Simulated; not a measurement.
**BeBH (singlet): wave-function methods side by side at distance B1–Be2 = 1.866 Å, cc-pVDZ**

How much of the correlation energy of BeBH (singlet) does each wave-function method recover here?

Computed with an electronic-structure code, Gaussian basis. Level: cc-pVDZ, core rule «outside noble gas», up to 2 orbitals frozen.

Plan: UHF; CCSD(T) on RHF; CCSD(T) on UHF; BCCD(T) on RHF; CISD; CCSDT(Q) on RHF; CCSDT(Q) on UHF; CASSCF and MRCISD+Q, 2 electrons in 2 orbitals; CASSCF and NEVPT2, 2 electrons in 2 orbitals; Full CI.

52 further runs of the same task are left out: 33 for a known fault of the program, 13 that didn't finish, 6 set aside as unsound or not needed. Runs told in other sessions of the task aren't counted.

### 1 The geometry

The geometry derives from a PBE0/def2-TZVP stationary point (not a proven minimum). One bond is set to the value named and the two fragments are kept rigid.

3 atoms, charge 0, spin multiplicity 1.

Atoms are counted from 1 here; the program's logs count them from 0.

Bond lengths: B1–Be2 1.866 Å, Be2–H3 1.345 Å. Angles: B1–Be2–H3 180.0°.

In the tables R marks a restricted determinant and U an unrestricted one; 'pair' is the active space of 2 electrons in 2 orbitals; energies count from the table's Hartree-Fock row.

### 2 UHF

Contents of in.yaml:

```yaml
crystal:
  periodic: [false, false, false]
  atoms:
    - {symbol: B, position_ang: [0.000000, 0.000000, 1.692226]}
    - {symbol: Be, position_ang: [0.000000, 0.000000, -0.173774]}
    - {symbol: H, position_ang: [0.000000, 0.000000, -1.518453]}
basis:
  gaussian: {orbitals: cc-pVDZ}
magnetization: {spin_polarized: true, initial_magnetization: 0}
hamiltonian: {xc: hf}
output: {orbitals: {seedname: orbitals}}
```

Run with:

```
$ dft run in.yaml --threads 1 --pin off --events-out ev --progress --plain --max-ram 2393MiB
```

Output:

```text
Functional definition: HF
  name "HF"
  cite "Fock, Z. Phys. 61, 126 (1930) doi:10.1007/BF01340294"
  parent pbe
  exchange = exact_x
  correlation = 0
305 factors; integrals over basis functions are off by at most 1.3e-3 eV
mean field evaluation 1: about -1079.8743 eV, gradient 7.4e0 eV
mean field evaluation 2: about -1079.9054 eV, gradient 7.5e0 eV
mean field evaluation 4: about -1080.8271 eV, gradient 5.8e-1 eV
mean field evaluation 8: about -1080.8362 eV, gradient 8.8e-4 eV
mean field evaluation 16: about -1081.5319 eV, gradient 4.3e-2 eV
mean field evaluation 32: about -1081.0716 eV, gradient 3.8e0 eV
mean field evaluation 64: about -1080.9806 eV, gradient 1.6e0 eV
mean field evaluation 96: about -1081.5257 eV, gradient 3.1e-1 eV
mean field evaluation 128: about -1080.8351 eV, gradient 2.5e-1 eV
mean field -1081.53219638 eV, -39.7455751282 hartree, gradient 2.2e-5 eV, S^2 0.903741; 8 other end points of the search recorded, 0 dependent functions left out
reference -1081.53219638 eV, -39.7455751282 hartree; 5, 5 occupied and 28, 28 virtual orbitals, 305 factors
Total energy: -1081.53219638 eV, -39.7455751282 hartree
```

Wall time 0.39 s (1 thread of Intel Xeon at 2.60GHz, shared host).

From the report: ⟨S²⟩ of the determinant 0.904 (pure singlet: 0.00). The determinant of HF (⟨S²⟩ 0.90) is far from a pure spin state, so its energy mixes those of several spin states; that is harmless only where they are near-degenerate.

The unrestricted solution breaks the spin symmetry, so the restricted determinant is unstable here.

### 3 CCSD(T) on RHF

Edit in.yaml of step 2 so:

```diff
@@ -8,4 +8,3 @@
   gaussian: {orbitals: cc-pVDZ}
-magnetization: {spin_polarized: true, initial_magnetization: 0}
-hamiltonian: {xc: hf}
-output: {orbitals: {seedname: orbitals}}
+magnetization: {spin_polarized: false}
+correlation: {method: ccsd_t, electrons: outside_noble_gas}
```

Launched as before.

Output:

```text
Functional definition: HF
  name "HF"
  cite "Fock, Z. Phys. 61, 126 (1930) doi:10.1007/BF01340294"
  parent pbe
  exchange = exact_x
  correlation = 0
305 factors; integrals over basis functions are off by at most 1.3e-3 eV
mean field evaluation 1: about -1079.8743 eV, gradient 1.0e1 eV
mean field evaluation 2: about -1079.9054 eV, gradient 1.1e1 eV
mean field evaluation 4: about -1080.8271 eV, gradient 8.2e-1 eV
mean field evaluation 8: about -1080.8362 eV, gradient 1.1e-3 eV
mean field evaluation 16: about -1080.8362 eV, gradient 3.6e-2 eV
mean field evaluation 32: about -1078.5672 eV, gradient 2.7e-4 eV
mean field evaluation 64: about -1078.5672 eV, gradient 1.3e-2 eV
mean field evaluation 96: about -1078.5671 eV, gradient 7.1e-2 eV
mean field evaluation 128: about -1078.5669 eV, gradient 1.3e-1 eV
mean field -1080.83616004 eV, -39.7199962646 hartree, gradient 2.5e-6 eV, S^2 0.000000; 5 other end points of the search recorded, 0 dependent functions left out; unrestricted orbitals would lower it
mean field evaluation 160: about -1081.5322 eV, gradient 5.6e-2 eV
determinant -1080.83616004 eV, -39.7199962646 hartree, with singles and doubles -1084.27579328 eV, -39.8464004545 hartree
determinant -1078.56717388 eV, -39.6366125612 hartree, with singles and doubles -1082.09693899 eV, -39.7663290362 hartree
2 core orbitals not correlated: weight in the atoms' cores, before any rotation towards them, 1.000 or more for the frozen orbitals, at most 0.000 for the correlated occupied ones
reference -1080.83616004 eV, -39.7199962646 hartree; 3, 3 occupied and 28, 28 virtual orbitals, 305 factors
second order -2.39144332 eV of doubles, -0.00000000 eV of singles
cycle   1  -3.39908438 eV  change   -8.1e-2 eV  update   2.2e-2
cycle   2  -3.40213948 eV  change   -3.1e-3 eV  update   7.7e-3
cycle   3  -3.40725212 eV  change   -5.1e-3 eV  update   3.8e-3
cycle   4  -3.41034005 eV  change   -3.1e-3 eV  update   2.1e-3
cycle   5  -3.41241235 eV  change   -2.1e-3 eV  update   1.3e-3
cycle   6  -3.41380746 eV  change   -1.4e-3 eV  update   7.6e-4
cycle   7  -3.41418009 eV  change   -3.7e-4 eV  update   3.1e-4
cycle   8  -3.41416817 eV  change    1.2e-5 eV  update   1.3e-4
cycle   9  -3.41411498 eV  change    5.3e-5 eV  update   5.9e-5
cycle  10  -3.41408521 eV  change    3.0e-5 eV  update   3.5e-5
cycle  11  -3.41407240 eV  change    1.3e-5 eV  update   2.3e-5
cycle  12  -3.41406761 eV  change    4.8e-6 eV  update   1.3e-5
cycle  13  -3.41406684 eV  change    7.8e-7 eV  update   5.9e-6
perturbative correction -0.07494651 eV, -0.0027542334 hartree
Total energy: -1084.32517339 eV, -39.8482151401 hartree
```

It took 0.48 s on 1 thread of Intel Xeon at 2.60GHz, shared host.

From the report: correlation -3.4890 eV; T1 0.013; largest double amplitude 0.11.

### 4 CCSD(T) on UHF

Edit in.yaml of step 3 so:

```diff
@@ -8,3 +8,3 @@
   gaussian: {orbitals: cc-pVDZ}
-magnetization: {spin_polarized: false}
+magnetization: {spin_polarized: true, initial_magnetization: 0}
 correlation: {method: ccsd_t, electrons: outside_noble_gas}
```

The command is unchanged.

Output:

```text
Functional definition: HF
  name "HF"
  cite "Fock, Z. Phys. 61, 126 (1930) doi:10.1007/BF01340294"
  parent pbe
  exchange = exact_x
  correlation = 0
305 factors; integrals over basis functions are off by at most 1.3e-3 eV
mean field evaluation 1: about -1079.8743 eV, gradient 7.4e0 eV
mean field evaluation 2: about -1079.9054 eV, gradient 7.5e0 eV
mean field evaluation 4: about -1080.8271 eV, gradient 5.8e-1 eV
mean field evaluation 8: about -1080.8362 eV, gradient 8.8e-4 eV
mean field evaluation 16: about -1081.5319 eV, gradient 4.3e-2 eV
mean field evaluation 32: about -1080.8362 eV, gradient 1.2e-4 eV
mean field evaluation 64: about -1078.5663 eV, gradient 1.3e-1 eV
mean field evaluation 96: about -1081.1212 eV, gradient 4.4e0 eV
mean field evaluation 128: about -1081.4829 eV, gradient 1.4e0 eV
mean field evaluation 160: about -1081.1737 eV, gradient 1.6e0 eV
mean field evaluation 192: about -1074.4812 eV, gradient 7.7e-2 eV
mean field evaluation 224: about -1076.7523 eV, gradient 5.3e0 eV
mean field evaluation 256: about -1081.5298 eV, gradient 2.2e-1 eV
mean field evaluation 288: about -1079.0289 eV, gradient 7.0e0 eV
mean field evaluation 320: about -1081.2128 eV, gradient 5.4e-2 eV
mean field evaluation 352: about -1081.3362 eV, gradient 6.7e-1 eV
mean field evaluation 384: about -1080.4468 eV, gradient 2.5e0 eV
mean field evaluation 416: about -1081.2130 eV, gradient 8.9e-3 eV
mean field evaluation 448: about -1081.2130 eV, gradient 4.1e-4 eV
mean field evaluation 480: about -1080.8362 eV, gradient 2.0e-6 eV
mean field evaluation 512: about -1075.0347 eV, gradient 6.6e-2 eV
mean field evaluation 544: about -1079.1456 eV, gradient 6.6e0 eV
mean field evaluation 576: about -1081.2129 eV, gradient 5.5e-2 eV
mean field evaluation 608: about -1081.2129 eV, gradient 3.5e-2 eV
mean field evaluation 640: about -1079.5204 eV, gradient 2.7e0 eV
mean field evaluation 672: about -1079.7041 eV, gradient 1.4e-4 eV
mean field evaluation 704: about -1078.5690 eV, gradient 4.0e-3 eV
mean field evaluation 736: about -1080.8415 eV, gradient 1.4e-1 eV
mean field evaluation 768: about -1081.2130 eV, gradient 2.7e-4 eV
mean field evaluation 800: about -1079.7041 eV, gradient 1.5e-2 eV
mean field evaluation 832: about -1076.5792 eV, gradient 8.0e0 eV
mean field evaluation 864: about -1075.0308 eV, gradient 1.3e-1 eV
mean field evaluation 896: about -1081.0983 eV, gradient 2.9e0 eV
mean field evaluation 928: about -1081.2130 eV, gradient 1.1e-2 eV
mean field evaluation 960: about -1079.6786 eV, gradient 7.3e-1 eV
mean field evaluation 992: about -1078.4886 eV, gradient 1.7e0 eV
mean field evaluation 1024: about -1079.7041 eV, gradient 4.1e-3 eV
mean field -1081.53219638 eV, -39.7455751282 hartree, gradient 2.3e-6 eV, S^2 0.903741; 21 other end points of the search recorded, 0 dependent functions left out
determinant -1081.53219638 eV, -39.7455751282 hartree, with singles and doubles -1084.38113093 eV, -39.8502715417 hartree
determinant -1081.21298360 eV, -39.7338442747 hartree, with singles and doubles -1084.13129383 eV, -39.8410901975 hartree
determinant -1079.70411367 eV, -39.6783943275 hartree, with singles and doubles -1082.85783478 eV, -39.7942914409 hartree
determinant -1081.53219638 eV, -39.7455751282 hartree, with singles and doubles -1084.36775172 eV, -39.8497798649 hartree
determinant -1081.21298360 eV, -39.7338442747 hartree, with singles and doubles -1084.18231745 eV, -39.8429652810 hartree
determinant -1080.83616004 eV, -39.7199962646 hartree, with singles and doubles -1084.24668292 eV, -39.8453306683 hartree
determinant -1078.56899164 eV, -39.6366793623 hartree, with singles and doubles -1082.13483829 eV, -39.7677218099 hartree
determinant -1078.56717599 eV, -39.6366126385 hartree, with singles and doubles -1082.10175824 eV, -39.7665061403 hartree
2 core orbitals not correlated: weight in the atoms' cores, before any rotation towards them, 1.000 or more for the frozen orbitals, at most 0.000 for the correlated occupied ones
reference -1081.53219638 eV, -39.7455751282 hartree; 3, 3 occupied and 28, 28 virtual orbitals, 305 factors
second order -1.96255372 eV of doubles, -0.00000000 eV of singles
cycle   1  -2.83555440 eV  change    9.4e-7 eV  update   3.9e-6
perturbative correction -0.06550141 eV, -0.0024071325 hartree
Total energy: -1084.43325220 eV, -39.8521869629 hartree
```

Wall time 3 s (1 thread of Intel Xeon at 2.60GHz, shared host).

From the report: ⟨S²⟩ of the determinant 0.904 (pure singlet: 0.00); correlation -2.9011 eV; T1 0.039; largest double amplitude 0.07. 

### 5 BCCD(T) on RHF

Edit in.yaml of step 4 so:

```diff
@@ -8,3 +8,3 @@
   gaussian: {orbitals: cc-pVDZ}
-magnetization: {spin_polarized: true, initial_magnetization: 0}
-correlation: {method: ccsd_t, electrons: outside_noble_gas}
+magnetization: {spin_polarized: false}
+correlation: {method: bccd_t, electrons: outside_noble_gas}
```

Launched as before.

Output:

```text
Functional definition: HF
  name "HF"
  cite "Fock, Z. Phys. 61, 126 (1930) doi:10.1007/BF01340294"
  parent pbe
  exchange = exact_x
  correlation = 0
305 factors; integrals over basis functions are off by at most 1.3e-3 eV
mean field evaluation 1: about -1079.8743 eV, gradient 1.0e1 eV
mean field evaluation 2: about -1079.9054 eV, gradient 1.1e1 eV
mean field evaluation 4: about -1080.8271 eV, gradient 8.2e-1 eV
mean field evaluation 8: about -1080.8362 eV, gradient 1.1e-3 eV
mean field evaluation 16: about -1080.8362 eV, gradient 3.6e-2 eV
mean field evaluation 32: about -1078.5672 eV, gradient 2.7e-4 eV
mean field evaluation 64: about -1078.5672 eV, gradient 1.3e-2 eV
mean field evaluation 96: about -1078.5671 eV, gradient 7.1e-2 eV
mean field evaluation 128: about -1078.5669 eV, gradient 1.3e-1 eV
mean field -1080.83616004 eV, -39.7199962646 hartree, gradient 2.5e-6 eV, S^2 0.000000; 5 other end points of the search recorded, 0 dependent functions left out; unrestricted orbitals would lower it
mean field evaluation 160: about -1081.5322 eV, gradient 5.6e-2 eV
determinant -1080.83616004 eV, -39.7199962646 hartree, with singles and doubles -1084.27579328 eV, -39.8464004545 hartree
determinant -1078.56717388 eV, -39.6366125612 hartree, with singles and doubles -1082.09693899 eV, -39.7663290362 hartree
2 core orbitals not correlated: weight in the atoms' cores, before any rotation towards them, 1.000 or more for the frozen orbitals, at most 0.000 for the correlated occupied ones
reference -1080.83616004 eV, -39.7199962646 hartree; 3, 3 occupied and 28, 28 virtual orbitals, 305 factors
second order -2.39144332 eV of doubles, -0.00000000 eV of singles
cycle   1  -3.40122758 eV  change   -8.3e-2 eV  update   2.2e-2
cycle   2  -3.40316864 eV  change   -1.9e-3 eV  update   7.8e-3
cycle   3  -3.40786432 eV  change   -4.7e-3 eV  update   3.9e-3
cycle   4  -3.41102936 eV  change   -3.2e-3 eV  update   2.2e-3
cycle   5  -3.41327681 eV  change   -2.2e-3 eV  update   1.4e-3
cycle   6  -3.41469561 eV  change   -1.4e-3 eV  update   7.6e-4
cycle   7  -3.41507753 eV  change   -3.8e-4 eV  update   3.2e-4
cycle   8  -3.41506523 eV  change    1.2e-5 eV  update   1.2e-4
cycle   9  -3.41501561 eV  change    5.0e-5 eV  update   6.0e-5
cycle  10  -3.41498634 eV  change    2.9e-5 eV  update   3.5e-5
cycle  11  -3.41497385 eV  change    1.2e-5 eV  update   2.3e-5
cycle  12  -3.41496812 eV  change    5.7e-6 eV  update   1.3e-5
cycle  13  -3.41496734 eV  change    7.8e-7 eV  update   5.8e-6
perturbative correction -0.07464146 eV, -0.0027430231 hartree
Total energy: -1084.32576885 eV, -39.8482370228 hartree
```

Wall time 0.57 s (1 thread of Intel Xeon at 2.60GHz, shared host).

From the report: correlation -3.4896 eV; largest double amplitude 0.11.

### 6 CISD

Edit in.yaml of step 5 so:

```diff
@@ -8,3 +8,2 @@
   gaussian: {orbitals: cc-pVDZ}
-magnetization: {spin_polarized: false}
-correlation: {method: bccd_t, electrons: outside_noble_gas}
+correlation: {active_space: {ras: {orbitals: [3, 0, 28], electrons: 6, max_holes: 2, max_particles: 2}, fixed_orbitals: true}}
```

Launched as before.

Output:

```text
Functional definition: HF
  name "HF"
  cite "Fock, Z. Phys. 61, 126 (1930) doi:10.1007/BF01340294"
  parent pbe
  exchange = exact_x
  correlation = 0
305 factors; integrals over basis functions are off by at most 1.3e-3 eV
mean field evaluation 1: about -1079.8743 eV, gradient 1.0e1 eV
mean field evaluation 2: about -1079.9054 eV, gradient 1.1e1 eV
mean field evaluation 4: about -1080.8271 eV, gradient 8.2e-1 eV
mean field evaluation 8: about -1080.8362 eV, gradient 1.1e-3 eV
mean field evaluation 16: about -1078.5663 eV, gradient 3.6e-1 eV
mean field evaluation 32: about -1078.7525 eV, gradient 1.5e0 eV
mean field -1080.83616004 eV, -39.7199962646 hartree, gradient 2.5e-6 eV, S^2 0.000000; 5 other end points of the search recorded, 0 dependent functions left out
reference -1080.83616004 eV, -39.7199962646 hartree; 5, 5 occupied and 28, 28 virtual orbitals, 305 factors
state -1084.03102056 eV, -39.8374052228 hartree
Total energy: -1084.03102056 eV, -39.8374052228 hartree
```

Run time: 0.63 s. Hardware: 1 thread of Intel Xeon at 2.60GHz, shared host.

From the report: 2,941 determinants.

### 7 CCSDT(Q) on RHF

Edit in.yaml of step 6 so:

```diff
@@ -8,2 +8,3 @@
   gaussian: {orbitals: cc-pVDZ}
-correlation: {active_space: {ras: {orbitals: [3, 0, 28], electrons: 6, max_holes: 2, max_particles: 2}, fixed_orbitals: true}}
+magnetization: {spin_polarized: false}
+correlation: {method: ccsdt_q, electrons: outside_noble_gas}
```

The command is unchanged.

Output:

```text
Functional definition: HF
  name "HF"
  cite "Fock, Z. Phys. 61, 126 (1930) doi:10.1007/BF01340294"
  parent pbe
  exchange = exact_x
  correlation = 0
572 factors; integrals over basis functions are off by at most 2.5e-7 eV
mean field evaluation 1: about -1079.8728 eV, gradient 1.0e1 eV
mean field evaluation 2: about -1079.9059 eV, gradient 1.1e1 eV
mean field evaluation 4: about -1080.8264 eV, gradient 8.2e-1 eV
mean field evaluation 8: about -1080.8362 eV, gradient 1.2e-3 eV
mean field evaluation 16: about -1080.8362 eV, gradient 3.9e-2 eV
mean field evaluation 32: about -1078.5670 eV, gradient 2.0e-1 eV
mean field evaluation 64: about -1078.5672 eV, gradient 1.3e-2 eV
mean field evaluation 96: about -1078.5667 eV, gradient 1.8e-1 eV
mean field evaluation 128: about -1078.5670 eV, gradient 1.3e-1 eV
mean field -1080.83618956 eV, -39.7199973494 hartree, gradient 1.2e-6 eV, S^2 0.000000; 5 other end points of the search recorded, 0 dependent functions left out; unrestricted orbitals would lower it
mean field evaluation 160: about -1081.5322 eV, gradient 3.1e-2 eV
determinant -1080.83618956 eV, -39.7199973494 hartree, with singles and doubles -1084.27583908 eV, -39.8464021375 hartree
determinant -1078.56720281 eV, -39.6366136241 hartree, with singles and doubles -1082.09692401 eV, -39.7663284859 hartree
2 core orbitals not correlated: weight in the atoms' cores, before any rotation towards them, 1.000 or more for the frozen orbitals, at most 0.000 for the correlated occupied ones
reference -1080.83618956 eV, -39.7199973494 hartree; 3, 3 occupied and 28, 28 virtual orbitals, 572 factors
second order -2.39146786 eV of doubles, -0.00000000 eV of singles
cycle   1  -3.01256193 eV  change   -6.2e-1 eV  update   7.9e-2
cycle   2  -3.42739853 eV  change   -4.1e-1 eV  update   4.3e-2
cycle   3  -3.47679497 eV  change   -4.9e-2 eV  update   2.0e-2
cycle   4  -3.49336741 eV  change   -1.7e-2 eV  update   1.3e-2
cycle   5  -3.50263500 eV  change   -9.3e-3 eV  update   8.6e-3
cycle   6  -3.50745402 eV  change   -4.8e-3 eV  update   5.2e-3
cycle   7  -3.51239753 eV  change   -4.9e-3 eV  update   2.6e-3
cycle   8  -3.51393439 eV  change   -1.5e-3 eV  update   1.1e-3
cycle   9  -3.51328386 eV  change    6.5e-4 eV  update   5.3e-4
cycle  10  -3.51315644 eV  change    1.3e-4 eV  update   2.9e-4
cycle  11  -3.51326537 eV  change   -1.1e-4 eV  update   1.5e-4
cycle  12  -3.51331216 eV  change   -4.7e-5 eV  update   6.6e-5
cycle  13  -3.51335475 eV  change   -4.3e-5 eV  update   2.8e-5
cycle  14  -3.51333374 eV  change    2.1e-5 eV  update   1.4e-5
cycle  15  -3.51332223 eV  change    1.2e-5 eV  update   6.0e-6
cycle  16  -3.51331886 eV  change    3.4e-6 eV  update   2.7e-6
cycle  17  -3.51331916 eV  change   -3.0e-7 eV  update   1.3e-6
cycle  18  -3.51332027 eV  change   -1.1e-6 eV  update   5.1e-7
cycle  19  -3.51332071 eV  change   -4.5e-7 eV  update   2.2e-7
perturbative correction -0.00767116 eV, -0.0002819100 hartree
Total energy: -1084.35718144 eV, -39.8493914142 hartree
```

Run time: 1.4 s. Hardware: 1 thread of Intel Xeon at 2.60GHz, shared host.

From the report: correlation -3.5210 eV; T1 0.015; largest double amplitude 0.13.

(Continued in part 2 of 2.)
